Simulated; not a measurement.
# Al: other elements on the same sites, part 3 of 3

What happens to the structure of Al under Al → In; Al → Si? Each swap replaces an element on all its sites; cell and atoms are relaxed again.

DFT PBE+D3(BJ), scalar-relativistic, plane waves, PAW.

### Step 9. Changing settings: occupations.method methfessel_paxton

input.yaml

```yaml
crystal:
  lattice:
    - [2.6491073082, 0.0, 0.0]
    - [-1.3245536541, 2.2941942262, 0.0]
    - [0.0, 0.0, 4.4183520424]
  atoms:
    - { symbol: Si, position: [0.6666666667, 0.3333333333, 0.75] }
    - { symbol: Si, position: [0.3333333333, 0.6666666667, 0.25] }
basis:
  ecutwfc: 420
kpoints:
  mp_grid: { grid: [18, 18, 10] }
hamiltonian:
  xc: pbe
  dispersion: d3bj
scf:
  occupations: { method: methfessel_paxton, width: 0.1 }
output:
  forces: true
  eigenvalues: true
  stress: true
relax:
  adjacent_minimum: "off"
  f_tol: 0.01
  max_steps: 60
  cell: { stress_tol: 0.1 }
```

On the command line:

```bash
dft run input.yaml --threads 1 --pin off --max-ram 2560MiB --backend cpu --events-out ev --progress --plain --runs-dir out
```

What it wrote (excerpt; [...] marks lines left out):

```text
Warning: RAYON_NUM_THREADS=1 ignored (pool sized by the plan → 1); use --threads N
[...]
Pseudopotentials: kind: paw
Pseudopotential: Si, paw, valence charge 4, recommended cutoff 420 eV (normal), Si.paw
Functional definition: PBE
[...]
Crystal: 2 atoms, lattice volume = 26.853 Å³
Basis set: ecut = 420 eV, 549 PW (Γ), exchange–correlation on 36×36×60 points (8 copies of the dense FFT grid, shifted against one another)
[...]
  F+E_penalty+E_count = -1271.50506972 eV   max|allowed force component| = 1.203e-16 eV/Å   (the final SCF, on the basis selected at the relaxed cell)
  cell:  # Å, volume = 27.1556 Å³
    - [2.635181746954144, -4.3616416888297915e-32, -1.1358441897994246e-34]
    - [-1.317590873477072, 2.282134336451345, 1.5893877971516786e-32]
    - [-1.8944342044473651e-34, 3.0500390691602585e-32, 4.5155120407068345]
  atoms:
    - { symbol: Si, position: [0.6666666666666666, 0.3333333333333333, 0.7500000000000001] }
    - { symbol: Si, position: [0.3333333333333333, 0.6666666666666666, 0.25] }
```

Wall time 19 s (1 thread of Arm Neoverse V1, shared host); peak memory 0.33 GiB.

| run | ending | energy change | pressure (GPa) | gap (eV) | force (eV/Å) | cycles | time |
| --- | --- | --- | --- | --- | --- | --- | --- |
| step 8 | converged | 0 | 0.0 | 0.00 | 0.00 | - | 25 s |
| variant | converged | -0.1 meV/atom (σ→0) | 0.0 | 0.00 | 0.00 | 22 | 19 s |

Changing the smearing leaves the energy as it was (-0.1 meV/atom).

### Step 10. Comparison

| swap | formula | volume (Å³/atom) | a (Å) | b (Å) | c (Å) | gap (eV) | space group |
| --- | --- | --- | --- | --- | --- | --- | --- |
| none | Al | 15.92 | 2.804 | 2.804 | 4.676 | metal | P6_3/mmc (194) |
| Al → In | In | 26.25 | 3.336 | 3.336 | 5.446 | metal | P6_3/mmc (194) |
| Al → Si | Si | 13.58 | 2.638 | 2.638 | 4.506 | metal | P6_3/mmc (194) |

Lengths are those of the computed cell.

### Step 11. Results

This closing draws on all 3 parts.

| quantity | value |
| --- | --- |
| Al → In (In) | 26.25 Å³/atom, gap none (metal) |
| Al → Si (Si) | 13.58 Å³/atom, gap none (metal) |
| step 9, run with occupations.method methfessel_paxton (against step 8) | -0.1 meV/atom |

What this shows: Per atom and against the relaxed parent, In is the largest of the new crystals (+64.9 %) and Si the smallest (-14.7 %). All of them are metals at this level.
